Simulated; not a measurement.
# The cluster Cs4H5−: single points with varied inputs

How do the results and run time of the cluster Cs4H5− respond when the settings are drawn wide?

The runs use an electronic-structure code, Gaussian basis; the settings change from run to run.

## 1. The molecule

An earlier r2SCAN-D4 in a triple-zeta def2 set relaxation fixed the geometry. Cs takes a core potential in def2 sets; no spin-orbit term is included.

9 atoms, charge -1, spin multiplicity 1.

Atoms are counted from 1 here; the program's logs count them from 0.

Angles: Cs2–Cs1–Cs3 47.5°, Cs2–Cs1–Cs4 53.9°, Cs2–Cs1–H5 97.7°, Cs2–Cs1–H6 28.0°, Cs2–Cs1–H8 77.2°, Cs3–Cs1–Cs4 71.2°, Cs3–Cs1–H5 99.4°, Cs3–Cs1–H6 74.2°, Cs3–Cs1–H8 32.5°, Cs4–Cs1–H5 43.9°, Cs4–Cs1–H6 45.9°, Cs4–Cs1–H8 99.8°, H5–Cs1–H6 85.2°, H5–Cs1–H8 111.8°, H6–Cs1–H8 105.1°, Cs1–Cs2–Cs3 60.6°, Cs1–Cs2–Cs4 49.1°, Cs1–Cs2–H6 29.1° and more.

## 2. B97/def2-mTZVPP

This run has multiplicity 3, a grid of angular degree 47.

Contents of in.yaml:

```yaml
crystal:
  periodic: [false, false, false]
  atoms:
    - {symbol: Cs, position_ang: [2.446194, 0.666590, -1.316243]}
    - {symbol: Cs, position_ang: [-2.760042, -0.133862, -0.924535]}
    - {symbol: Cs, position_ang: [-0.187882, -2.611925, 1.075720]}
    - {symbol: Cs, position_ang: [-0.115495, 2.621201, 1.218289]}
    - {symbol: H, position_ang: [2.689203, 2.699379, 0.774737]}
    - {symbol: H, position_ang: [-0.458506, 1.610230, -1.534019]}
    - {symbol: H, position_ang: [-1.513418, 0.072499, 1.746939]}
    - {symbol: H, position_ang: [2.291966, -1.977936, -0.218889]}
    - {symbol: H, position_ang: [-2.392030, -2.946186, -0.821990]}
basis:
  gaussian: {orbitals: def2-mTZVPP, final_grid: {core_spheres: 20, valence_spheres: 16, degree: 47}}
total_charge: -1
magnetization: {spin_polarized: true, initial_magnetization: 2}
hamiltonian: {xc: {name: B97}}
scf: {omitted_lower_state_checks: [starts]}
output: {forces: true}
```

Started as:

```sh
dft run in.yaml --threads 4 --pin off --events-out ev --progress --plain --max-ram 3916MiB
```

Log, cut to the lines that bear on the results:

```text
Functional definition: B97
  name "B97"
  cite "Becke, J. Chem. Phys. 107, 8554 (1997) doi:10.1063/1.475007"
[...]
      + integral(e_c_pw_opposite_spin*poly(b97_u_opposite, cos0, cos1, cos2))
[...]
1339 factors; integrals over basis functions are off by at most 2.6e-4 eV
[...]
mean field -2270.96577154 eV, -83.4564527882 hartree, gradient 3.1e-6 eV, S^2 2.021170; 0 other end points of the search recorded, 0 dependent functions left out
[...]
reference -2270.96594999 eV, -83.4564593462 hartree; 22, 20 occupied and 119, 121 virtual orbitals, 1339 factors
Total energy: -2270.96594999 eV, -83.4564593462 hartree
Atom 0 at     2.446194     0.666590    -1.316243 Å, force     0.109236    -0.008453    -0.165439 eV/Å
Atom 1 at    -2.760042    -0.133862    -0.924535 Å, force    -0.176098     0.237838    -0.107528 eV/Å
Atom 2 at    -0.187882    -2.611925     1.075720 Å, force    -0.004658    -0.038570     0.063214 eV/Å
Atom 3 at    -0.115495     2.621201     1.218289 Å, force    -0.272306     0.137293     0.166924 eV/Å
Atom 4 at     2.689203     2.699379     0.774737 Å, force     0.057685    -0.062316    -0.043299 eV/Å
Atom 5 at    -0.458506     1.610230    -1.534019 Å, force     0.105527    -0.121961     0.070391 eV/Å
Atom 6 at    -1.513418     0.072499     1.746939 Å, force     0.158866    -0.114044    -0.087450 eV/Å
Atom 7 at     2.291966    -1.977936    -0.218889 Å, force    -0.073967     0.031980     0.038938 eV/Å
Atom 8 at    -2.392030    -2.946186    -0.821990 Å, force     0.095714    -0.061767     0.064248 eV/Å
Dipole moment:     0.335827    -1.882476     0.711901 e Å
Checks for a lower state left out: starts
```

Run time: 58 s. Hardware: 4 threads of Arm Neoverse V2, shared host; peak memory 0.91 GiB.

Largest force 0.348 eV/Å, ⟨S²⟩ 2.021.

## 3. BHLYP/def2-mTZVP

Options: multiplicity 3, atoms shaken by 0.03 Å, a point charge of 2.00 e beside it, the search for lower states set to off.

Contents of in.yaml:

```yaml
crystal:
  periodic: [false, false, false]
  atoms:
    - {symbol: Cs, position_ang: [2.427336, 0.637279, -1.300435]}
    - {symbol: Cs, position_ang: [-2.725341, -0.205673, -0.928067]}
    - {symbol: Cs, position_ang: [-0.205799, -2.588402, 1.028333]}
    - {symbol: Cs, position_ang: [-0.122237, 2.612154, 1.177251]}
    - {symbol: H, position_ang: [2.691770, 2.764906, 0.786202]}
    - {symbol: H, position_ang: [-0.460384, 1.588216, -1.586169]}
    - {symbol: H, position_ang: [-1.503752, 0.068320, 1.738008]}
    - {symbol: H, position_ang: [2.286734, -1.930050, -0.286564]}
    - {symbol: H, position_ang: [-2.433275, -2.916487, -0.841711]}
basis:
  gaussian: {orbitals: def2-mTZVP, point_charges: [{charge: 2.00, position_ang: [5.935, -0.908, 0.857]}]}
total_charge: -1
magnetization: {spin_polarized: true, initial_magnetization: 2}
hamiltonian: {xc: {name: BHLYP}}
scf: {lower_state_search: off}
```

Same command.

Log, cut to the lines that bear on the results:

```text
Functional definition: BHLYP
  name "BHLYP"
  cite "Becke, J. Chem. Phys. 98, 1372 (1993) doi:10.1063/1.464304"
  cite "Becke, Phys. Rev. A 38, 3098 (1988) doi:10.1103/PhysRevA.38.3098"
  cite "Lee, Yang & Parr, Phys. Rev. B 37, 785 (1988) doi:10.1103/PhysRevB.37.785"
[...]
1568 factors; their error is unknown
[...]
mean field -2279.34145511 eV, -83.7642534821 hartree, gradient 7.4e-6 eV, S^2 2.014903; 0 other end points of the search recorded, 0 dependent functions left out
reference -2279.34175322 eV, -83.7642644375 hartree; 22, 20 occupied and 109, 111 virtual orbitals, 1568 factors
Total energy: -2279.34175322 eV, -83.7642644375 hartree
Checks for a lower state left out: stability, starts, cluster_reference, orbital_swaps, neighbouring_geometries, increment
```

It took 4.8 s on 4 threads of Arm Neoverse V2, shared host.

⟨S²⟩ 2.015.

## 4. revPBE0/def2-mTZVP

Options: charge -2, multiplicity 2, coordinates scaled by 1.05, a grid of angular degree 47.

Contents of in.yaml:

```yaml
crystal:
  periodic: [false, false, false]
  atoms:
    - {symbol: Cs, position_ang: [2.568503, 0.699919, -1.382055]}
    - {symbol: Cs, position_ang: [-2.898044, -0.140555, -0.970761]}
    - {symbol: Cs, position_ang: [-0.197276, -2.742522, 1.129506]}
    - {symbol: Cs, position_ang: [-0.121269, 2.752262, 1.279204]}
    - {symbol: H, position_ang: [2.823663, 2.834348, 0.813474]}
    - {symbol: H, position_ang: [-0.481431, 1.690742, -1.610720]}
    - {symbol: H, position_ang: [-1.589089, 0.076123, 1.834286]}
    - {symbol: H, position_ang: [2.406564, -2.076833, -0.229834]}
    - {symbol: H, position_ang: [-2.511632, -3.093495, -0.863089]}
basis:
  gaussian: {orbitals: def2-mTZVP, final_grid: {core_spheres: 20, valence_spheres: 16, degree: 47}}
total_charge: -2
magnetization: {spin_polarized: true, initial_magnetization: 1}
hamiltonian: {xc: {name: revPBE0}}
scf: {omitted_lower_state_checks: [starts]}
output: {forces: true}
```

The command is unchanged.

Log, cut to the lines that bear on the results:

```text
Functional definition: revPBE0
  name "revPBE0"
  cite "Zhang & Yang, Phys. Rev. Lett. 80, 890 (1998) doi:10.1103/PhysRevLett.80.890"
  cite "Adamo & Barone, J. Chem. Phys. 110, 6158 (1999) doi:10.1063/1.478522"
  cite "Perdew, Burke & Ernzerhof, Phys. Rev. Lett. 77, 3865 (1996) doi:10.1103/PhysRevLett.77.3865"
[...]
1289 factors; integrals over basis functions are off by at most 1.5e-4 eV
[...]
mean field -2273.52222137 eV, -83.5504005867 hartree, gradient 8.1e-6 eV, S^2 0.750264; 0 other end points of the search recorded, 0 dependent functions left out
[...]
reference -2273.52226132 eV, -83.5504020548 hartree; 22, 21 occupied and 109, 110 virtual orbitals, 1289 factors
Total energy: -2273.52226132 eV, -83.5504020548 hartree
Atom 0 at     2.568503     0.699919    -1.382055 Å, force    -0.085583     0.007266     0.110406 eV/Å
Atom 1 at    -2.898044    -0.140555    -0.970761 Å, force     0.085247     0.028042     0.061161 eV/Å
Atom 2 at    -0.197276    -2.742522     1.129506 Å, force    -0.024465     0.157838    -0.146706 eV/Å
Atom 3 at    -0.121269     2.752262     1.279204 Å, force    -0.009808    -0.065859    -0.068663 eV/Å
Atom 4 at     2.823663     2.834348     0.813474 Å, force    -0.057032    -0.058886    -0.045131 eV/Å
Atom 5 at    -0.481431     1.690742    -1.610720 Å, force     0.031467    -0.064689     0.061195 eV/Å
Atom 6 at    -1.589089     0.076123     1.834286 Å, force     0.068046    -0.051540    -0.066722 eV/Å
Atom 7 at     2.406564    -2.076833    -0.229834 Å, force    -0.063096     0.017136     0.027336 eV/Å
Atom 8 at    -2.511632    -3.093495    -0.863089 Å, force     0.055223     0.030693     0.067124 eV/Å
Dipole moment:     0.478444    -1.789741     0.533109 e Å
Checks for a lower state left out: starts
```

Wall time 43 s (4 threads of Arm Neoverse V2, shared host); peak memory 0.82 GiB.

Largest force 0.217 eV/Å, ⟨S²⟩ 0.750.

## 5. LC-wPBE/def2-SVPD

Options: charge -2, multiplicity 2, atoms shaken by 0.08 Å.

Contents of in.yaml:

```yaml
crystal:
  periodic: [false, false, false]
  atoms:
    - {symbol: Cs, position_ang: [2.480269, 0.584971, -1.265297]}
    - {symbol: Cs, position_ang: [-2.807005, -0.186691, -0.890518]}
    - {symbol: Cs, position_ang: [-0.207506, -2.535556, 1.127298]}
    - {symbol: Cs, position_ang: [-0.058431, 2.582873, 1.268205]}
    - {symbol: H, position_ang: [2.618868, 2.624784, 0.774780]}
    - {symbol: H, position_ang: [-0.416615, 1.621418, -1.608506]}
    - {symbol: H, position_ang: [-1.401586, 0.149430, 1.732238]}
    - {symbol: H, position_ang: [2.435337, -2.010877, -0.325720]}
    - {symbol: H, position_ang: [-2.309157, -2.906440, -0.753061]}
basis:
  gaussian: {orbitals: def2-SVPD}
total_charge: -2
magnetization: {spin_polarized: true, initial_magnetization: 1}
hamiltonian: {xc: {name: LC-wPBE}}
```

The command is unchanged.

Log, cut to the lines that bear on the results:

```text
Functional definition: LC-wPBE
  name "LC-wPBE"
  cite "Vydrov & Scuseria, J. Chem. Phys. 125, 234109 (2006) doi:10.1063/1.2409292"
  cite "Heyd & Scuseria, J. Chem. Phys. 120, 7274 (2004) doi:10.1063/1.1668634"
  cite "Ernzerhof & Perdew, J. Chem. Phys. 109, 3313 (1998) doi:10.1063/1.476928"
  cite "Perdew, Burke & Ernzerhof, Phys. Rev. Lett. 77, 3865 (1996) doi:10.1103/PhysRevLett.77.3865"
  parent pbe
[...]
1452 factors; their error is unknown
890 factors; integrals over basis functions are off by at most 3.9e-5 eV
[...]
mean field -2274.69061955 eV, -83.5933384279 hartree, gradient 3.3e-6 eV, S^2 0.750000; 10 other end points of the search recorded, 0 dependent functions left out
reference -2274.69061956 eV, -83.5933384283 hartree; 22, 21 occupied and 126, 127 virtual orbitals, 1452 factors
Total energy: -2274.69061956 eV, -83.5933384283 hartree
```

Wall time 49 s (4 threads of Arm Neoverse V2, shared host); peak memory 0.84 GiB.

⟨S²⟩ 0.750.

## 6. The runs in one table

| level | charge | multiplicity | geometry | functions | energy (eV) | time |
| --- | --- | --- | --- | --- | --- | --- |
| B97/def2-mTZVPP | -1 | 3 | relaxed | 141 | -2270.966 | 58 s |
| BHLYP/def2-mTZVP | -1 | 3 | shaken, point charge | 131 | -2279.342 | 4.8 s |
| revPBE0/def2-mTZVP | -2 | 2 | scaled | 131 | -2273.522 | 43 s |
| LC-wPBE/def2-SVPD | -2 | 2 | shaken | 148 | -2274.691 | 49 s |

## 7. Outcome

| quantity | value |
| --- | --- |
| runs | 4 |
| quickest | BHLYP/def2-mTZVP, 4.8 s |
| slowest | B97/def2-mTZVPP, 58 s |

The runs differ in state or geometry as well as level, so their energies can't be set against each other. B97/def2-mTZVPP took 12 times as long as BHLYP/def2-mTZVP. The jobs differ in tasks and options as well as level.

A small anion of this charge may not be bound in the gas phase; the finite basis can hold electrons that would leave.
